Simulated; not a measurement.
# Si: a line through a two-coordinate scan, part 2 of 2

Aim: follow the energy of Si (Fd-3m, No. 227; 12 atoms in the cell) along one coordinate, slide along a2, with the other held at slide along a1 = 0.500.

DFT PBE, scalar-relativistic, plane waves, PAW. Earlier steps stand in the parts before.

## 8. Point (4/8, 3/8) of the map's two axes

Contents of input.yaml:

```yaml
crystal:
  lattice:
    - [5.4695214896, 0.0, 0.0]
    - [0.0, 2.7347607448, -2.7347607448]
    - [2.7347607448, 9.2298175138, 7.1787469552]
  atoms:
    - { symbol: Si, position: [0.3750083333, -0.09374375, 0.2499833333] }
    - { symbol: Si, position: [-0.208325, 0.34375625, 0.41665] }
    - { symbol: Si, position: [0.2083416667, -0.21874375, 0.5833166667] }
    - { symbol: Si, position: [-0.3749916667, 0.21875625, 0.7499833333] }
    - { symbol: Si, position: [0.041675, -0.34374375, 0.91665] }
    - { symbol: Si, position: [-0.0416583333, 0.46875625, 0.0833166667] }
    - { symbol: Si, position: [0.541675, -0.15624375, 0.41665] }
    - { symbol: Si, position: [-0.0416583333, 0.28125625, 0.5833166667] }
    - { symbol: Si, position: [0.3750083333, -0.28124375, 0.7499833333] }
    - { symbol: Si, position: [-0.208325, 0.15625625, 0.91665] }
    - { symbol: Si, position: [0.7083416667, -0.03124375, 0.0833166667] }
    - { symbol: Si, position: [0.1250083333, 0.40625625, 0.2499833333] }
basis:
  ecutwfc: 420
kpoints:
  mp_grid: { grid: [5, 7, 3] }
hamiltonian:
  xc: pbe
  pseudopotentials: { kind: paw, paw: { folder: soft_1 } }
scf:
  occupations: { method: gaussian, width: 0.05 }
output:
  forces: true
  stress: true
  eigenvalues: true
```

Started as:

```sh
$ dft run input.yaml --threads 2 --pin off --max-ram 4096MiB --backend cpu --events-out ev --progress --plain --runs-dir out
```

What it wrote, cut to the lines that bear on the results:

```text
Warning: crystal.symmetry: narrowed to the stabiliser of the k-point mesh — unitary ops 4 → 2; excluded 2 operations that carry a point of the 5×7×3 mesh (shift [0, 0, 0]) off the mesh (the run samples exactly the mesh kpoints.mp_grid names, as under crystal.symmetry.detect: false, and [...]
Warning: RAYON_NUM_THREADS=2 ignored (pool sized by the plan → 2); use --threads N
[...]
Pseudopotentials: kind: paw
Pseudopotential: Si, paw, valence charge 4, recommended cutoff 420 eV (normal), <dir>
Functional definition: PBE
[...]
Crystal: 12 atoms, lattice volume = 245.437 Å³
Basis set: ecut = 420 eV, 4813 PW (Γ), exchange–correlation on 80×54×162 points (8 copies of the dense FFT grid, shifted against one another)
Bands: 36, of which v1, the nominal top of the filled ones, is band 24 counted from 1 (23 counted from 0)
Symmetry: 2 space group operations
k-points: 53 of 105
[...]
SCF iter   1: F=—  HF=-7628.196939 eV  |F-HF|=—  |Δ(HF+E_count)|=         —  Δρ=4.81e-2  dr2=6.39e0  ethr=3.10e-3  ⟨swp⟩=10.2  Hψ=12537  notcnv=0  defer=19
[...]
SCF iter   9: F=-7626.470674 eV  HF=-7626.470674 eV  |F-HF|=6.44e-9  |Δ(HF+E_count)|=   1.98e-7  Δρ=9.76e-7  dr2=3.00e-9  ethr=2.08e-10  ⟨swp⟩=14.5  Hψ=10144  notcnv=0
[...]
SCF converged after 9 iterations
Free energy (F): -7626.470674 eV
[...]
E sigma→0 (E₀):  -7626.470674 eV
Fermi energy:    6.322339 eV
[...]
--- Forces (eV/Å), atoms counted from 1 ---
  atom   1  Si    -0.18233995     0.08110514    -0.11359668
  atom   2  Si    -0.07316809    -0.01938760    -0.02582354
  atom   3  Si    -0.07277409     0.01963441     0.02627704
  atom   4  Si    -0.18238784    -0.08043014     0.11465196
  atom   5  Si     0.37953954    -3.51725170    -5.80245762
  atom   6  Si     0.37998137     3.51747720     5.80285303
  atom   7  Si     0.07277409    -0.01963441    -0.02627704
  atom   8  Si     0.07316809     0.01938760     0.02582354
[...]
--- Stress (GPa, compression-positive) ---
        2.119315      -0.000949      -0.002193
       -0.000949       5.248979       7.335752
       -0.002193       7.335752      11.074369
  P = ⅓ Tr σ = 6.1476 GPa (61.476 kbar)
--- Band table (eV; the first three rows and the last of 53) ---
[...]
```

Run time: 33 s. Hardware: 2 threads of Arm Neoverse N1, shared host; peak memory 0.65 GiB.

On the map this point reads 154 meV/Å².

## 9. Grid point (4/8, 4/8) of the map's two axes

Contents of input.yaml:

```yaml
crystal:
  lattice:
    - [5.4695214896, 0.0, 0.0]
    - [0.0, 2.7347607448, -2.7347607448]
    - [2.7347607448, 9.5716626069, 6.8369018621]
  atoms:
    - { symbol: Si, position: [0.3750083333, -0.1249916667, 0.2499833333] }
    - { symbol: Si, position: [-0.208325, 0.291675, 0.41665] }
    - { symbol: Si, position: [0.2083416667, -0.2916583333, 0.5833166667] }
    - { symbol: Si, position: [-0.3749916667, 0.1250083333, 0.7499833333] }
    - { symbol: Si, position: [0.041675, -0.458325, 0.91665] }
    - { symbol: Si, position: [-0.0416583333, 0.4583416667, 0.0833166667] }
    - { symbol: Si, position: [0.541675, -0.208325, 0.41665] }
    - { symbol: Si, position: [-0.0416583333, 0.2083416667, 0.5833166667] }
    - { symbol: Si, position: [0.3750083333, -0.3749916667, 0.7499833333] }
    - { symbol: Si, position: [-0.208325, 0.041675, 0.91665] }
    - { symbol: Si, position: [0.7083416667, -0.0416583333, 0.0833166667] }
    - { symbol: Si, position: [0.1250083333, 0.3750083333, 0.2499833333] }
basis:
  ecutwfc: 420
kpoints:
  mp_grid: { grid: [5, 7, 3] }
hamiltonian:
  xc: pbe
  pseudopotentials: { kind: paw, paw: { folder: soft_1 } }
scf:
  occupations: { method: gaussian, width: 0.05 }
output:
  forces: true
  stress: true
  eigenvalues: true
  write_density: true
  write_potential: true
  elf: true
  volumetric_format: npy
```

Started as:

```sh
$ dft run input.yaml --threads 2 --pin off --max-ram 4096MiB --backend cpu --events-out ev --progress --plain --runs-dir out
```

What it wrote, cut to the lines that bear on the results:

```text
Warning: crystal.symmetry: narrowed to the stabiliser of the k-point mesh — unitary ops 8 → 2; excluded 6 operations that carry a point of the 5×7×3 mesh (shift [0, 0, 0]) off the mesh (the run samples exactly the mesh kpoints.mp_grid names, as under crystal.symmetry.detect: false, and [...]
Warning: RAYON_NUM_THREADS=2 ignored (pool sized by the plan → 2); use --threads N
[...]
Pseudopotentials: kind: paw
Pseudopotential: Si, paw, valence charge 4, recommended cutoff 420 eV (normal), <dir>
Functional definition: PBE
[...]
Crystal: 12 atoms, lattice volume = 245.437 Å³
Basis set: ecut = 420 eV, 4821 PW (Γ), exchange–correlation on 80×54×162 points (8 copies of the dense FFT grid, shifted against one another)
Bands: 36, of which v1, the nominal top of the filled ones, is band 24 counted from 1 (23 counted from 0)
Symmetry: 2 space group operations
k-points: 53 of 105
[...]
SCF iter   1: F=—  HF=-7627.380599 eV  |F-HF|=—  |Δ(HF+E_count)|=         —  Δρ=4.90e-2  dr2=7.09e0  ethr=3.10e-3  ⟨swp⟩=10.6  Hψ=12919  notcnv=0  defer=23
[...]
SCF iter  10: F=-7625.509560 eV  HF=-7625.509560 eV  |F-HF|=1.08e-8  |Δ(HF+E_count)|=   7.90e-8  Δρ=1.39e-6  dr2=8.21e-9  ethr=2.08e-10  ⟨swp⟩=20.8  Hψ=17705  notcnv=0
[...]
SCF converged after 10 iterations
Free energy (F): -7625.509560 eV
[...]
E sigma→0 (E₀):  -7625.509217 eV
Entropy (-TS):   -0.000687 eV (-0.057 meV/atom)
Fermi energy:    5.992514 eV
[...]
--- Forces (eV/Å), atoms counted from 1 ---
  atom   1  Si    -0.16137973    -0.03532943    -0.03454264
  atom   2  Si    -0.08519876    -0.02927720    -0.02873116
  atom   3  Si    -0.08487798     0.02916635     0.02971017
  atom   4  Si    -0.16149270     0.03530448     0.03608671
  atom   5  Si     0.30833720    -6.43291022    -6.43208757
  atom   6  Si     0.30863054     6.43215638     6.43330526
  atom   7  Si     0.08487798    -0.02916635    -0.02971017
  atom   8  Si     0.08519876     0.02927720     0.02873116
[...]
--- Stress (GPa, compression-positive) ---
        2.197043      -0.001366      -0.001067
       -0.001366      10.744083      10.651587
       -0.001067      10.651587      10.743370
  P = ⅓ Tr σ = 7.8948 GPa (78.948 kbar)
--- Band table (eV; the first three rows and the last of 53) ---
[...]
```

Run time: 44 s. Hardware: 2 threads of Arm Neoverse N1, shared host; peak memory 0.64 GiB.

The maps below are laid out on this run's own conventional cell (a, b, c = 3.868, 23.205, 5.470 Å).

Density in a lattice plane of the grid's cell (edges 23.21 and 5.47 Å, at 0.000 of the third edge), which holds Si.

Ten even steps from ' ' (0.01 e/Å³) to '@' (0.92 e/Å³):
```
**::::  ::::::  ::::::      ::::::  ::::::  ::::
%%::++--++::++--++::++------++::++--++::++--++::
  ..==..--..--..--..--..@@..--..--..--..--..==..
    ..--..  ..--..  ..--::--..  ..--..  ..--..  
                                                
....      ..      ..          ..      ..      ..
```
Columns run along the first of these edges and rows up along the second, over one cell in 24 and 6 even steps from the bottom left corner. Atoms in the plane (fractional): Si at (0.12, 0.50), Si at (0.71, 0.50), Si at (0.29, 0.50), Si at (0.87, 0.50), Si at (0.46, 0.50), Si at (0.54, 0.50), Si at (0.21, 0.75), Si at (0.79, 0.75), Si at (0.37, 0.75), Si at (0.96, 0.75), Si at (0.04, 0.75), Si at (0.62, 0.75).

ELF in the same plane.

Values, 6 rows by 12 columns:
```
0.78 0.50 0.49 0.49 0.49 0.51 0.16 0.51 0.49 0.49 0.49 0.50
0.97 0.93 0.94 0.94 0.94 0.94 0.91 0.94 0.94 0.94 0.94 0.93
0.66 0.81 0.78 0.78 0.79 0.74 0.94 0.74 0.79 0.78 0.78 0.81
0.01 0.33 0.34 0.33 0.33 0.42 0.42 0.42 0.33 0.33 0.34 0.33
0.02 0.04 0.04 0.04 0.04 0.06 0.06 0.06 0.04 0.04 0.04 0.04
0.16 0.21 0.13 0.14 0.14 0.13 0.01 0.13 0.14 0.14 0.13 0.21
```
Columns run along the first of these edges and rows up along the second, over one cell in 12 and 6 even steps from the bottom left corner. Atoms in the plane (fractional): Si at (0.12, 0.50), Si at (0.71, 0.50), Si at (0.29, 0.50), Si at (0.87, 0.50), Si at (0.46, 0.50), Si at (0.54, 0.50), Si at (0.21, 0.75), Si at (0.79, 0.75), Si at (0.37, 0.75), Si at (0.96, 0.75), Si at (0.04, 0.75), Si at (0.62, 0.75).

Both are smooth fields of the valence electrons: close to the nuclei they are not physical.

Outside the cores ELF peaks at 0.97 between the atoms, 1.0 Å from Si; 0.95 on the Si–Si line, 1.1 Å from Si.

That is 200 meV/Å² from the zero.

## 10. What came out

The summary covers parts 1 to 2.

```
slide along a2  step  energy (meV/Å²)  slope (meV/Å² per unit fraction)  pressure (GPa)  band gap on the k-mesh (eV)  largest force on an atom (eV/Å)
         0.000     3              191                                 0             1.9                         0.00                              1.0
         0.125     5              141                              −513             1.8                         0.09                              1.9
         0.250     6              109                                70             3.2                         0.51                              2.8
         0.375     8              154                               537             6.1                         0.63                              6.8
         0.500     9              200                                 0             7.9                         0.11                              9.1
         0.625     –              154                              −537             6.1                         0.63                              6.8
         0.750     –              109                               −70             3.2                         0.51                              2.8
         0.875     –              141                               513             1.8                         0.09                              1.9
```

Energies count from the perfect crystal. Rows without a step come from runs not printed here or follow by symmetry. Slopes come from the forces (and the stress, where the cell changes), not from differences of energies.

```
                                                                                                                                      run                                                 outcome
step 4, run with symmetry.detect false, mixing.algorithm msr1, mixing.beta 0.5, lower_state_search off, ecutwfc left out (against step 3)                                            0.0 meV/atom
                                                       step 7, run with dispersion d3bj, chi_scale 0.0, ecutwfc left out (against step 6)  -303.9 meV/atom; the pressure goes from 3.2 to 0.8 GPa
```

Along the line the energy is lowest at 0.250, 109 meV/Å² from the zero. The line crosses 2 dips, all of one depth. A fit to energies and slopes at the lowest point and its two neighbours puts the minimum at 0.2375, with a curvature of about 5700 meV/Å² per (unit fraction)². The highest point computed, at 0.500, lies 91 meV/Å² above the lowest. The gap on the mesh reads zero on part of the line; semilocal functionals close small gaps early. This is one cut through a surface in two coordinates; the map's lowest point lies off it. A rigid map gives upper bounds: relaxing the other coordinates can only lower a point. The gap on the mesh closes on part of the grid.
